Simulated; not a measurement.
# C9H12O: one molecule under many settings, part 2 of 2

Gaussian basis; the settings change from run to run. The steps go on from the part before.

## (6) wB97X/cc-pVDZ

in.yaml reads:

```yaml
crystal:
  periodic: [false, false, false]
  atoms:
    - {symbol: C, position_ang: [0.282502, -1.114457, -2.189841]}
    - {symbol: C, position_ang: [0.156892, -1.314734, -0.682690]}
    - {symbol: C, position_ang: [-1.021660, -2.223461, -0.346888]}
    - {symbol: C, position_ang: [0.063748, 0.004110, 0.045798]}
    - {symbol: C, position_ang: [-0.993217, 0.881273, -0.179931]}
    - {symbol: C, position_ang: [-1.057699, 2.086381, 0.501586]}
    - {symbol: C, position_ang: [-0.080875, 2.443847, 1.415423]}
    - {symbol: C, position_ang: [0.975345, 1.574040, 1.645185]}
    - {symbol: O, position_ang: [1.918730, 1.949066, 2.545818]}
    - {symbol: C, position_ang: [1.042595, 0.364591, 0.962966]}
    - {symbol: H, position_ang: [-0.611421, -0.635245, -2.597290]}
    - {symbol: H, position_ang: [1.139314, -0.483479, -2.435246]}
    - {symbol: H, position_ang: [0.406228, -2.074786, -2.697291]}
    - {symbol: H, position_ang: [1.070335, -1.810287, -0.334509]}
    - {symbol: H, position_ang: [-1.099820, -2.388680, 0.729723]}
    - {symbol: H, position_ang: [-1.963631, -1.784385, -0.685540]}
    - {symbol: H, position_ang: [-0.911545, -3.194587, -0.836637]}
    - {symbol: H, position_ang: [-1.770682, 0.624889, -0.890396]}
    - {symbol: H, position_ang: [-1.884967, 2.763208, 0.318972]}
    - {symbol: H, position_ang: [-0.121364, 3.382878, 1.953403]}
    - {symbol: H, position_ang: [2.586662, 1.260643, 2.607657]}
    - {symbol: H, position_ang: [1.874543, -0.310827, 1.149747]}
basis:
  gaussian: {orbitals: cc-pVDZ}
hamiltonian: {xc: {name: wB97X}}
output: {forces: true}
```

Started as:

```console
dft run in.yaml --threads 4 --pin off --events-out ev --progress --plain --max-ram 46080MiB --backend cpu
```

Output:

```text
Functional definition: wB97X
  name "wB97X"
  cite "Chai & Head-Gordon, J. Chem. Phys. 128, 084106 (2008) doi:10.1063/1.2834918"
  cite "Becke, J. Chem. Phys. 107, 8554 (1997) doi:10.1063/1.475007"
  parameter omega = 0.3/bohr
  parameter cx = 0.157706
  parameter cx1 = 0.726479
  parameter cx2 = 1.04760
  parameter cx3 = -5.70635
  parameter cx4 = 13.2794
  parameter css1 = -4.33879
  parameter css2 = 18.2308
  parameter css3 = -31.7430
  parameter css4 = 17.2901
  parameter cos1 = 2.37031
  parameter cos2 = -11.3995
  parameter cos3 = 6.58405
  parameter cos4 = -3.78132
  # The coefficients of nought are those of the uniform gas.
  exchange = spin_sum(e_x_unif_sr(omega)*poly(b97_u_x, 1 - cx, cx1, cx2, cx3, cx4)) + cx*exact_x_sr(omega)
      + exact_x_lr(omega)
  correlation = spin_sum(e_c_pw_same_spin*poly(b97_u_same, 1, css1, css2, css3, css4))
      + integral(e_c_pw_opposite_spin*poly(b97_u_opposite, 1, cos1, cos2, cos3, cos4))
1830 factors; integrals over basis functions are off by at most 1.3e-3 eV
612 factors; integrals over basis functions are off by at most 4.3e-6 eV
mean field evaluation 1: about -11567.3808 eV, gradient 5.0e1 eV
mean field evaluation 2: about -11570.8247 eV, gradient 3.6e1 eV
mean field evaluation 4: about -11573.3993 eV, gradient 2.5e0 eV
mean field evaluation 8: about -11573.7704 eV, gradient 1.4e-1 eV
mean field evaluation 16: about -11573.7705 eV, gradient 5.5e-4 eV
mean field -11573.77045075 eV, -425.3282190819 hartree, gradient 6.9e-5 eV, S^2 0.000000; 0 other end points of the search recorded, 0 dependent functions left out
the calculation of the forces begins
reference -11573.77041331 eV, -425.3282177059 hartree; 37, 37 occupied and 163, 163 virtual orbitals, 1830 factors
Total energy: -11573.77041331 eV, -425.3282177059 hartree
Atom 0 at     0.282502    -1.114457    -2.189841 Å, force     0.009293    -0.037732     0.150471 eV/Å
Atom 1 at     0.156892    -1.314734    -0.682690 Å, force    -0.097003    -0.051286    -0.099890 eV/Å
Atom 2 at    -1.021660    -2.223461    -0.346888 Å, force     0.135787     0.069942    -0.028504 eV/Å
Atom 3 at     0.063748     0.004110     0.045798 Å, force     0.007553    -0.058757    -0.030085 eV/Å
Atom 4 at    -0.993217     0.881273    -0.179931 Å, force    -0.032833    -0.033582    -0.043824 eV/Å
Atom 5 at    -1.057699     2.086381     0.501586 Å, force    -0.034309     0.050972     0.005640 eV/Å
Atom 6 at    -0.080875     2.443847     1.415423 Å, force    -0.040815     0.057775     0.006442 eV/Å
Atom 7 at     0.975345     1.574040     1.645185 Å, force     0.186892     0.009445     0.138578 eV/Å
Atom 8 at     1.918730     1.949066     2.545818 Å, force     0.028578     0.215123     0.150290 eV/Å
Atom 9 at     1.042595     0.364591     0.962966 Å, force     0.039411    -0.031151     0.009813 eV/Å
Atom 10 at    -0.611421    -0.635245    -2.597290 Å, force    -0.259526     0.137664    -0.126211 eV/Å
Atom 11 at     1.139314    -0.483479    -2.435246 Å, force     0.239152     0.173172    -0.075255 eV/Å
Atom 12 at     0.406228    -2.074786    -2.697291 Å, force     0.034859    -0.253391    -0.147720 eV/Å
Atom 13 at     1.070335    -1.810287    -0.334509 Å, force     0.227743    -0.131901     0.081746 eV/Å
Atom 14 at    -1.099820    -2.388680     0.729723 Å, force    -0.025723    -0.052263     0.298993 eV/Å
Atom 15 at    -1.963631    -1.784385    -0.685540 Å, force    -0.278820     0.121545    -0.098727 eV/Å
Atom 16 at    -0.911545    -3.194587    -0.836637 Å, force     0.019606    -0.266136    -0.126524 eV/Å
Atom 17 at    -1.770682     0.624889    -0.890396 Å, force    -0.242970    -0.077240    -0.219776 eV/Å
Atom 18 at    -1.884967     2.763208     0.318972 Å, force    -0.245500     0.199167    -0.055157 eV/Å
Atom 19 at    -0.121364     3.382878     1.953403 Å, force     0.008647     0.264454     0.165772 eV/Å
Atom 20 at     2.586662     1.260643     2.607657 Å, force     0.081704    -0.124312    -0.016666 eV/Å
Atom 21 at     1.874543    -0.310827     1.149747 Å, force     0.238274    -0.181508     0.060593 eV/Å
Dipole moment:     0.149589    -0.284127    -0.064454 e Å
```

Wall time 13 s (4 threads of AMD EPYC 7R13, shared host).

Largest force 0.337 eV/Å, dipole 1.57 D.

## (7) B2GP-PLYP/cc-pVDZ

This run has finite nuclei, relativity set to none, high accuracy.

in.yaml: that of step 6 with these lines changed.

```diff
@@ -26,4 +26,4 @@
 basis:
-  gaussian: {orbitals: cc-pVDZ}
-hamiltonian: {xc: {name: wB97X}}
-output: {forces: true}
+  gaussian: {orbitals: cc-pVDZ, nuclear_model: gaussian}
+hamiltonian: {xc: {name: B2GP-PLYP}, pseudopotentials: {relativity: none}}
+accuracy: high
```

The command is unchanged.

Output, cut to the lines that bear on the results:

```text
Functional definition: B2GP-PLYP
  name "B2GP-PLYP"
  cite "Karton, Tarnopolsky, Lamère, Schatz & Martin, J. Phys. Chem. A 112, 12868 (2008) doi:10.1021/jp801805p"
  cite "Becke, Phys. Rev. A 38, 3098 (1988) doi:10.1103/PhysRevA.38.3098"
  cite "Lee, Yang & Parr, Phys. Rev. B 37, 785 (1988) doi:10.1103/PhysRevB.37.785"
[...]
4957 factors; integrals over basis functions are off by at most 5.4e-8 eV
[...]
mean field -11545.29802522 eV, -424.2818767429 hartree, gradient 4.4e-8 eV, S^2 0.000000; 0 other end points of the search recorded, 0 dependent functions left out
10 core orbitals not correlated: weight in the atoms' cores, before any rotation towards them, 1.000 or more for the frozen orbitals, at most 0.000 for the correlated occupied ones
reference -11545.29805245 eV, -424.2818777433 hartree; 27, 27 occupied and 163, 163 virtual orbitals, 4957 factors
second order -44.14385314 eV of doubles, -0.00000000 eV of singles
Total energy: -11561.18983958 eV, -424.8658901485 hartree
```

Wall time 26 s (4 threads of AMD EPYC 7R13, shared host); peak memory 1.6 GiB.

## (8) HSE06/def2-SVPD

Options: charge -1, multiplicity 2, restricted open-shell orbitals.

in.yaml: that of step 7 with these lines changed.

```diff
@@ -26,4 +26,5 @@
 basis:
-  gaussian: {orbitals: cc-pVDZ, nuclear_model: gaussian}
-hamiltonian: {xc: {name: B2GP-PLYP}, pseudopotentials: {relativity: none}}
-accuracy: high
+  gaussian: {orbitals: def2-SVPD}
+total_charge: -1
+magnetization: {spin_polarized: false, initial_magnetization: 1}
+hamiltonian: {xc: {name: HSE06}}
```

Started as:

```console
dft run in.yaml --threads 4 --pin off --events-out ev --progress --plain --max-ram 46080MiB --backend cuda --devices 0, --max-vram 37GiB
```

Output, cut to the lines that bear on the results:

```text
Functional definition: HSE06
  name "HSE06"
  cite "Heyd, Scuseria & Ernzerhof, J. Chem. Phys. 118, 8207 (2003) doi:10.1063/1.1564060"
  cite "Krukau, Vydrov, Izmaylov & Scuseria, J. Chem. Phys. 125, 224106 (2006) doi:10.1063/1.2404663"
  cite "Heyd & Scuseria, J. Chem. Phys. 120, 7274 (2004) doi:10.1063/1.1668634"
  cite "Ernzerhof & Perdew, J. Chem. Phys. 109, 3313 (1998) doi:10.1063/1.476928"
  cite "Perdew, Burke & Ernzerhof, Phys. Rev. Lett. 77, 3865 (1996) doi:10.1103/PhysRevLett.77.3865"
  parent pbe
[...]
  # The whole range is PBE's own exchange, as in plane waves. The composition of these papers is wPBEh.
[...]
2474 factors; their error is unknown
286 factors; integrals over basis functions are off by at most 2.5e-7 eV
[...]
mean field -11552.76464409 eV, -424.5562699251 hartree, gradient 4.1e-6 eV, S^2 0.750000; 12 other end points of the search recorded, 0 dependent functions left out
reference -11552.76471152 eV, -424.5562724030 hartree; 38, 37 occupied and 261, 262 virtual orbitals, 2474 factors
Total energy: -11552.76471152 eV, -424.5562724030 hartree
```

Run time: 42 s. Hardware: 1 × H100 (card shared with other runs) with 4 threads of AMD EPYC 7R13, shared host.

## (9) BCCD(T)/def2-SVPD

This run has atoms shaken by 0.15 Å.

in.yaml reads:

```yaml
crystal:
  periodic: [false, false, false]
  atoms:
    - {symbol: C, position_ang: [0.452915, -1.125573, -2.364465]}
    - {symbol: C, position_ang: [-0.088859, -1.402612, -0.711484]}
    - {symbol: C, position_ang: [-0.833097, -2.287484, -0.486528]}
    - {symbol: C, position_ang: [0.094985, -0.017922, 0.089590]}
    - {symbol: C, position_ang: [-0.925601, 0.926373, -0.027991]}
    - {symbol: C, position_ang: [-1.086263, 2.225168, 0.515712]}
    - {symbol: C, position_ang: [-0.158326, 2.450170, 1.278504]}
    - {symbol: C, position_ang: [1.037397, 1.703975, 1.891186]}
    - {symbol: O, position_ang: [2.213674, 2.063927, 2.552527]}
    - {symbol: C, position_ang: [1.073421, 0.276736, 0.701651]}
    - {symbol: H, position_ang: [-0.607937, -0.662640, -2.558517]}
    - {symbol: H, position_ang: [1.086790, -0.534437, -2.526953]}
    - {symbol: H, position_ang: [0.442843, -2.228270, -2.692142]}
    - {symbol: H, position_ang: [0.935538, -1.706032, -0.440236]}
    - {symbol: H, position_ang: [-1.084975, -2.173212, 0.852867]}
    - {symbol: H, position_ang: [-2.057886, -1.387302, -0.730142]}
    - {symbol: H, position_ang: [-0.668357, -3.277317, -0.471389]}
    - {symbol: H, position_ang: [-1.772765, 0.859502, -0.777368]}
    - {symbol: H, position_ang: [-2.039448, 2.387549, 0.361234]}
    - {symbol: H, position_ang: [0.041310, 3.469826, 1.939889]}
    - {symbol: H, position_ang: [2.411482, 1.036985, 2.518843]}
    - {symbol: H, position_ang: [1.732774, -0.518038, 1.081065]}
basis:
  gaussian: {orbitals: def2-SVPD}
hamiltonian: {xc: {name: HF}}
correlation: {method: bccd_t}
```

The command is unchanged.

Output, cut to the lines that bear on the results:

```text
Functional definition: HF
  name "HF"
  cite "Fock, Z. Phys. 61, 126 (1930) doi:10.1007/BF01340294"
  parent pbe
[...]
2988 factors; integrals over basis functions are off by at most 1.3e-3 eV
[...]
mean field -11473.67196335 eV, -421.6496675190 hartree, gradient 1.8e-6 eV, S^2 0.000000; 1 other end points of the search recorded, 0 dependent functions left out; unrestricted orbitals would lower it
10 core orbitals not correlated: weight in the atoms' cores, before any rotation towards them, 1.000 or more for the frozen orbitals, at most 0.000 for the correlated occupied ones
reference -11473.67196335 eV, -421.6496675190 hartree; 27, 27 occupied and 262, 262 virtual orbitals, 2988 factors
second order -42.00111763 eV of doubles, -0.00000000 eV of singles
cycle   1  -41.75365513 eV  change    2.5e-1 eV  update   1.9e-1
[...]
cycle  12  -43.39524167 eV  change   -5.7e-5 eV  update   3.1e-5
perturbative correction -2.29104989 eV, -0.0841945306 hartree
Total energy: -11519.35825492 eV, -423.3286077668 hartree
```

Run time: 23 s. Hardware: 1 × H100 (card shared with other runs) with 4 threads of AMD EPYC 7R13, shared host; peak host memory 1.4 GiB.

## (10) B97/cc-pVTZ

This run has charge +1, multiplicity 2, coordinates scaled by 0.92, density fitting with def2-universal-jkfit.

in.yaml reads:

```yaml
crystal:
  periodic: [false, false, false]
  atoms:
    - {symbol: C, position_ang: [0.259902, -1.025300, -2.014654]}
    - {symbol: C, position_ang: [0.144340, -1.209556, -0.628074]}
    - {symbol: C, position_ang: [-0.939927, -2.045584, -0.319137]}
    - {symbol: C, position_ang: [0.058648, 0.003782, 0.042134]}
    - {symbol: C, position_ang: [-0.913760, 0.810771, -0.165536]}
    - {symbol: C, position_ang: [-0.973084, 1.919471, 0.461459]}
    - {symbol: C, position_ang: [-0.074405, 2.248339, 1.302189]}
    - {symbol: C, position_ang: [0.897317, 1.448117, 1.513571]}
    - {symbol: O, position_ang: [1.765232, 1.793141, 2.342153]}
    - {symbol: C, position_ang: [0.959187, 0.335424, 0.885928]}
    - {symbol: H, position_ang: [-0.562508, -0.584425, -2.389507]}
    - {symbol: H, position_ang: [1.048169, -0.444801, -2.240427]}
    - {symbol: H, position_ang: [0.373730, -1.908803, -2.481508]}
    - {symbol: H, position_ang: [0.984709, -1.665464, -0.307748]}
    - {symbol: H, position_ang: [-1.011834, -2.197585, 0.671345]}
    - {symbol: H, position_ang: [-1.806540, -1.641634, -0.630697]}
    - {symbol: H, position_ang: [-0.838621, -2.939020, -0.769706]}
    - {symbol: H, position_ang: [-1.629028, 0.574898, -0.819164]}
    - {symbol: H, position_ang: [-1.734170, 2.542152, 0.293454]}
    - {symbol: H, position_ang: [-0.111654, 3.112248, 1.797131]}
    - {symbol: H, position_ang: [2.379729, 1.159791, 2.399044]}
    - {symbol: H, position_ang: [1.724579, -0.285961, 1.057767]}
basis:
  gaussian: {orbitals: cc-pVTZ, fitting: {mean_field: def2-universal-jkfit}}
total_charge: 1
magnetization: {spin_polarized: true, initial_magnetization: 1}
hamiltonian: {xc: {name: B97}}
```

Same command.

Output, cut to the lines that bear on the results:

```text
Functional definition: B97
  name "B97"
  cite "Becke, J. Chem. Phys. 107, 8554 (1997) doi:10.1063/1.475007"
[...]
      + integral(e_c_pw_opposite_spin*poly(b97_u_opposite, cos0, cos1, cos2))
968 factors; integrals over basis functions are off by at most 8.4e-1 eV
[...]
mean field -11561.98018078 eV, -424.8949346522 hartree, gradient 4.3e-5 eV, S^2 0.758523; 2 other end points of the search recorded, 0 dependent functions left out
reference -11561.98021056 eV, -424.8949357464 hartree; 37, 36 occupied and 431, 432 virtual orbitals, 968 factors
Total energy: -11561.98021056 eV, -424.8949357464 hartree
```

Wall time 8.5 s (1 × H100 (card shared with other runs) with 4 threads of AMD EPYC 7R13, shared host).

⟨S²⟩ 0.759.

## (11) The runs in one table

```
               level  charge  multiplicity              geometry  functions  energy (eV)   time
   LC-wPBE/def2-TZVP       0             1  shaken, point charge        382   -11529.331  4.4 s
   PBE-QIDH/def2-SVP       0             1                shaken        200   -11520.291  9.5 s
    B97M-V/6-31++G**       0             1               relaxed        262   -11576.902   24 s
CAM-B3LYP/cc-pVTZ-DK       0             1  shaken, point charge        468   -11571.470   11 s
       wB97X/cc-pVDZ       0             1               relaxed        200   -11573.770   13 s
   B2GP-PLYP/cc-pVDZ       0             1               relaxed        200   -11561.190   26 s
     HSE06/def2-SVPD      -1             2               relaxed        299   -11552.765   42 s
   BCCD(T)/def2-SVPD       0             1                shaken        299   -11519.358   23 s
         B97/cc-pVTZ       1             2                scaled        468   -11561.980  8.5 s
```

## (12) Summary of results

This closing draws on all 2 parts.

| quantity | value |
| --- | --- |
| runs | 9 |
| quickest | LC-wPBE/def2-TZVP, 4.4 s |
| slowest | HSE06/def2-SVPD, 42 s |
| spread of total energies, same state and geometry | 15.7 eV |
| dipole, same state and geometry | 1.57 to 1.63 D |

HSE06/def2-SVPD took 10 times as long as LC-wPBE/def2-TZVP. The jobs differ in tasks and options as well as level. Total energies at one charge and spin differ by 16 eV between levels, so only differences within one level mean anything. At the PBE0-D4/def2-TZVP geometry and in the same state, runs without warnings or point charges leave forces up to 0.34 eV/Å (B97M-V/6-31++G**).
